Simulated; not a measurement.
# CH4AlFO2: one molecule under many settings, part 2 of 2

Gaussian basis; the settings change from run to run. Earlier steps stand in the parts before.

### Step 7. revPBE0/6-31++G**

Options: unrestricted orbitals.

Contents of in.yaml:

```yaml
crystal:
  periodic: [false, false, false]
  atoms:
    - {symbol: C, position_ang: [0.177462, -1.511210, -0.541463]}
    - {symbol: O, position_ang: [0.677928, -0.204175, -0.589819]}
    - {symbol: Al, position_ang: [0.267258, 1.243956, 0.128594]}
    - {symbol: O, position_ang: [-1.033927, 1.336393, 1.193656]}
    - {symbol: F, position_ang: [1.160467, 2.575606, -0.226649]}
    - {symbol: H, position_ang: [0.956856, -2.194502, -0.190122]}
    - {symbol: H, position_ang: [-0.125304, -1.830237, -1.543631]}
    - {symbol: H, position_ang: [-0.687384, -1.605278, 0.124709]}
    - {symbol: H, position_ang: [-1.304856, 2.143147, 1.627627]}
basis:
  gaussian: {orbitals: "6-31++G**"}
magnetization: {spin_polarized: true, initial_magnetization: 0}
hamiltonian: {xc: {name: revPBE0}}
output: {forces: true}
```

On the command line:

```console
$ dft run in.yaml --threads 2 --pin off --events-out ev --progress --plain --max-ram 32768MiB --backend cpu
```

Standard output, shortened:

```text
Functional definition: revPBE0
  name "revPBE0"
  cite "Zhang & Yang, Phys. Rev. Lett. 80, 890 (1998) doi:10.1103/PhysRevLett.80.890"
  cite "Adamo & Barone, J. Chem. Phys. 110, 6158 (1999) doi:10.1063/1.478522"
  cite "Perdew, Burke & Ernzerhof, Phys. Rev. Lett. 77, 3865 (1996) doi:10.1103/PhysRevLett.77.3865"
[...]
1060 factors; integrals over basis functions are off by at most 1.1e-3 eV
[...]
mean field -14509.34235455 eV, -533.2084967441 hartree, gradient 2.6e-5 eV, S^2 0.000000; 0 other end points of the search recorded, 0 dependent functions left out
[...]
reference -14509.34244710 eV, -533.2085001453 hartree; 24, 24 occupied and 99, 99 virtual orbitals, 1060 factors
Total energy: -14509.34244710 eV, -533.2085001453 hartree
Atom 0 at     0.177462    -1.511210    -0.541463 Å, force    -0.096408    -0.231767     0.014841 eV/Å
Atom 1 at     0.677928    -0.204175    -0.589819 Å, force     0.258254    -0.309744    -0.289964 eV/Å
Atom 2 at     0.267258     1.243956     0.128594 Å, force    -0.031547    -0.093062     0.000172 eV/Å
Atom 3 at    -1.033927     1.336393     1.193656 Å, force    -0.438579    -0.004140     0.349489 eV/Å
Atom 4 at     1.160467     2.575606    -0.226649 Å, force     0.394646     0.620408    -0.148397 eV/Å
Atom 5 at     0.956856    -2.194502    -0.190122 Å, force     0.069367    -0.042722     0.026252 eV/Å
Atom 6 at    -0.125304    -1.830237    -1.543631 Å, force    -0.017761    -0.013273    -0.082568 eV/Å
Atom 7 at    -0.687384    -1.605278     0.124709 Å, force    -0.062446    -0.015178     0.045700 eV/Å
Atom 8 at    -1.304856     2.143147     1.627627 Å, force    -0.075526     0.089479     0.084474 eV/Å
Dipole moment:    -0.265847    -0.115325     0.181532 e Å
```

Wall time 6 s (2 threads, shared host).

Largest force 0.750 eV/Å, dipole 1.64 D, ⟨S²⟩ 0.000.

### Step 8. B97M-V/cc-pVTZ

This run has charge -1, multiplicity 2, a grid of angular degree 11, finite nuclei.

in.yaml: that of step 7 with these lines changed.

```diff
@@ -13,5 +13,6 @@
 basis:
-  gaussian: {orbitals: "6-31++G**"}
-magnetization: {spin_polarized: true, initial_magnetization: 0}
-hamiltonian: {xc: {name: revPBE0}}
+  gaussian: {orbitals: cc-pVTZ, final_grid: {core_spheres: 5, valence_spheres: 4, degree: 11}, nuclear_model: gaussian}
+total_charge: -1
+magnetization: {spin_polarized: true, initial_magnetization: 1}
+hamiltonian: {xc: {name: B97M-V}}
 output: {forces: true}
```

Launched as before.

Standard output, shortened:

```text
Functional definition: B97M-V
  name "B97M-V"
  cite "Mardirossian & Head-Gordon, J. Chem. Phys. 142, 074111 (2015) doi:10.1063/1.4907719"
  cite "Becke, J. Chem. Phys. 107, 8554 (1997) doi:10.1063/1.475007"
  cite "Vydrov & Van Voorhis, J. Chem. Phys. 133, 244103 (2010) doi:10.1063/1.3521275"
  # Of w^i u^j: cxij and so on, Table III.
[...]
  gx(w, u) = cx00 + cx01*u + cx02*u^2 + (cx10 + cx11*u)*w
  gss(w, u) = css00 + css02*u^2 + css10*w + (css32*w^3 + css42*w^4)*u^2
  gos(w, u) = cos00 + cos01*u + cos03*u^3 + cos10*w + cos32*w^3*u^2
[...]
      + integral(e_c_pw_mod_opposite_spin*gos(b97_w_opposite, b97_u_opposite)) + vv10(b, c)
1157 factors; their error is unknown
[...]
mean field -14513.36314309 eV, -533.3562579976 hartree, gradient 3.6e-5 eV, S^2 0.751499; 0 other end points of the search recorded, 0 dependent functions left out
[...]
Total energy: -14513.36321606 eV, -533.3562606793 hartree
Atom 0 at     0.177462    -1.511210    -0.541463 Å, force     0.333605     0.282603    -0.190947 eV/Å
Atom 1 at     0.677928    -0.204175    -0.589819 Å, force     0.258687    -1.672246    -0.657095 eV/Å
Atom 2 at     0.267258     1.243956     0.128594 Å, force    -0.207487     0.444274     0.285671 eV/Å
Atom 3 at    -1.033927     1.336393     1.193656 Å, force    -0.977109    -0.457035     0.657801 eV/Å
Atom 4 at     1.160467     2.575606    -0.226649 Å, force     0.781278     0.937256    -0.372131 eV/Å
Atom 5 at     0.956856    -2.194502    -0.190122 Å, force    -0.077487     0.094418     0.083305 eV/Å
Atom 6 at    -0.125304    -1.830237    -1.543631 Å, force    -0.073609     0.092977     0.088215 eV/Å
Atom 7 at    -0.687384    -1.605278     0.124709 Å, force    -0.038723    -0.083491     0.008352 eV/Å
Atom 8 at    -1.304856     2.143147     1.627627 Å, force     0.000845     0.361243     0.096830 eV/Å
Dipole moment:    -0.092461    -0.406876    -0.035566 e Å
```

Run time: 11 s. Hardware: 2 threads, shared host.

Largest force 1.815 eV/Å, ⟨S²⟩ 0.751.

### Step 9. PBE/def2-mTZVP

in.yaml: that of step 8 with these lines changed.

```diff
@@ -13,6 +13,4 @@
 basis:
-  gaussian: {orbitals: cc-pVTZ, final_grid: {core_spheres: 5, valence_spheres: 4, degree: 11}, nuclear_model: gaussian}
-total_charge: -1
-magnetization: {spin_polarized: true, initial_magnetization: 1}
-hamiltonian: {xc: {name: B97M-V}}
+  gaussian: {orbitals: def2-mTZVP}
+hamiltonian: {xc: {name: PBE}}
 output: {forces: true}
```

Same command.

Standard output, shortened:

```text
Functional definition: PBE
  name "PBE"
  cite "Perdew, Burke & Ernzerhof, Phys. Rev. Lett. 77, 3865 (1996) doi:10.1103/PhysRevLett.77.3865"
  parent pbe
[...]
1038 factors; their error is unknown
[...]
mean field -14505.67859068 eV, -533.0738559053 hartree, gradient 1.3e-5 eV, S^2 0.000000; 0 other end points of the search recorded, 0 dependent functions left out
[...]
reference -14505.67863909 eV, -533.0738576843 hartree; 24, 24 occupied and 96, 96 virtual orbitals, 1038 factors
Total energy: -14505.67863909 eV, -533.0738576843 hartree
Atom 0 at     0.177462    -1.511210    -0.541463 Å, force    -0.119984    -0.244386     0.030295 eV/Å
Atom 1 at     0.677928    -0.204175    -0.589819 Å, force     0.401195     0.085640    -0.297840 eV/Å
Atom 2 at     0.267258     1.243956     0.128594 Å, force    -0.072172    -0.001323     0.057391 eV/Å
Atom 3 at    -1.033927     1.336393     1.193656 Å, force    -0.285312    -0.639014     0.055885 eV/Å
Atom 4 at     1.160467     2.575606    -0.226649 Å, force     0.401797     0.544198    -0.174649 eV/Å
Atom 5 at     0.956856    -2.194502    -0.190122 Å, force     0.176519    -0.200136     0.081409 eV/Å
Atom 6 at    -0.125304    -1.830237    -1.543631 Å, force    -0.081743    -0.113089    -0.241470 eV/Å
Atom 7 at    -0.687384    -1.605278     0.124709 Å, force    -0.219177    -0.067479     0.156942 eV/Å
Atom 8 at    -1.304856     2.143147     1.627627 Å, force    -0.201123     0.635590     0.332038 eV/Å
Dipole moment:    -0.258981    -0.139052     0.169639 e Å
```

Run time: 2.7 s. Hardware: 2 threads, shared host.

Largest force 0.745 eV/Å, dipole 1.63 D.

### Step 10. PBE0-DH/def2-mTZVPP

This run has multiplicity 3, high accuracy.

in.yaml: that of step 9 with these lines changed.

```diff
@@ -13,4 +13,6 @@
 basis:
-  gaussian: {orbitals: def2-mTZVP}
-hamiltonian: {xc: {name: PBE}}
+  gaussian: {orbitals: def2-mTZVPP}
+magnetization: {spin_polarized: true, initial_magnetization: 2}
+hamiltonian: {xc: {name: PBE0-DH}}
+accuracy: high
 output: {forces: true}
```

Same command.

Standard output, shortened:

```text
Functional definition: PBE0-DH
  name "PBE0-DH"
  cite "Brémond & Adamo, J. Chem. Phys. 135, 024106 (2011) doi:10.1063/1.3604569"
  cite "Perdew, Burke & Ernzerhof, Phys. Rev. Lett. 77, 3865 (1996) doi:10.1103/PhysRevLett.77.3865"
[...]
2744 factors; integrals over basis functions are off by at most 1.4e-8 eV
[...]
mean field -14495.64792143 eV, -532.7052356097 hartree, gradient 6.3e-8 eV, S^2 2.006672; 6 other end points of the search recorded, 0 dependent functions left out
9 core orbitals not correlated: weight in the atoms' cores, before any rotation towards them, 1.000 or more for the frozen orbitals, at most 0.000 for the correlated occupied ones
reference -14495.64792361 eV, -532.7052356895 hartree; 16, 14 occupied and 108, 110 virtual orbitals, 2744 factors
second order -27.23142325 eV of doubles, -0.00000000 eV of singles
[...]
Total energy: -14499.05185151 eV, -532.8303277328 hartree
Atom 0 at     0.177462    -1.511210    -0.541463 Å, force    -1.105576    -0.168311     0.837898 eV/Å
Atom 1 at     0.677928    -0.204175    -0.589819 Å, force     1.391321    -5.502147    -2.594344 eV/Å
Atom 2 at     0.267258     1.243956     0.128594 Å, force    -1.251785     4.730710     2.274967 eV/Å
Atom 3 at    -1.033927     1.336393     1.193656 Å, force    -0.539233    -0.375388     0.330064 eV/Å
Atom 4 at     1.160467     2.575606    -0.226649 Å, force     0.482831     0.481067    -0.256267 eV/Å
Atom 5 at     0.956856    -2.194502    -0.190122 Å, force     0.404235     0.211157    -0.283498 eV/Å
Atom 6 at    -0.125304    -1.830237    -1.543631 Å, force     0.420522     0.205784    -0.263216 eV/Å
Atom 7 at    -0.687384    -1.605278     0.124709 Å, force     0.224713     0.314708    -0.094747 eV/Å
Atom 8 at    -1.304856     2.143147     1.627627 Å, force    -0.027028     0.102420     0.049144 eV/Å
Dipole moment:    -0.126124    -1.200373    -0.222314 e Å
```

Wall time 85 s (2 threads, shared host); peak memory 1.1 GiB.

Largest force 6.240 eV/Å, dipole 5.89 D, ⟨S²⟩ 2.007.

### Step 11. All runs side by side

```csv
level,charge,multiplicity,geometry,functions,energy (eV),time
PBEsol/ANO-RCC-VTZP,0,1,relaxed,210,-14484.957,9 s
r2SCANh/def2-SVPD,1,2,shaken,145,-14491.637,51 s
B2PLYP/pcseg-2,0,1,relaxed,210,-14510.519,18 s
wB97/aug-cc-pVTZ,-1,2,relaxed,326,-14516.522,3.4 min
SVWN5/def2-TZVPP,1,2,relaxed,222,-14423.172,29 s
revPBE0/6-31++G**,0,1,relaxed,123,-14509.342,6 s
B97M-V/cc-pVTZ,-1,2,relaxed,210,-14513.363,11 s
PBE/def2-mTZVP,0,1,relaxed,120,-14505.679,2.7 s
PBE0-DH/def2-mTZVPP,0,3,relaxed,133,-14499.052,85 s
```

### Step 12. What came out

What follows sums up all 2 parts.

```
                                         quantity                      value
                                             runs                          9
                                         quickest      PBE/def2-mTZVP, 2.7 s
                                          slowest  wB97/aug-cc-pVTZ, 3.4 min
spread of total energies, same state and geometry                    25.6 eV
                  dipole, same state and geometry             1.54 to 1.64 D
```

Run time spans a factor of 77, from PBE/def2-mTZVP to wB97/aug-cc-pVTZ. The jobs differ in tasks and options as well as level. The totals spread over 26 eV; they can't be compared across methods or bases. Some of these runs are scalar-relativistic and others not, which shifts the totals of all-electron atoms past neon by eV; core potentials, where a basis has them, take the core out of the total altogether. At the PBE0-D4/def2-TZVP geometry and in the same state, runs without warnings or point charges leave forces up to 0.75 eV/Å (revPBE0/6-31++G**). At that geometry and state the dipole changes by 7 % between the lowest and highest value.
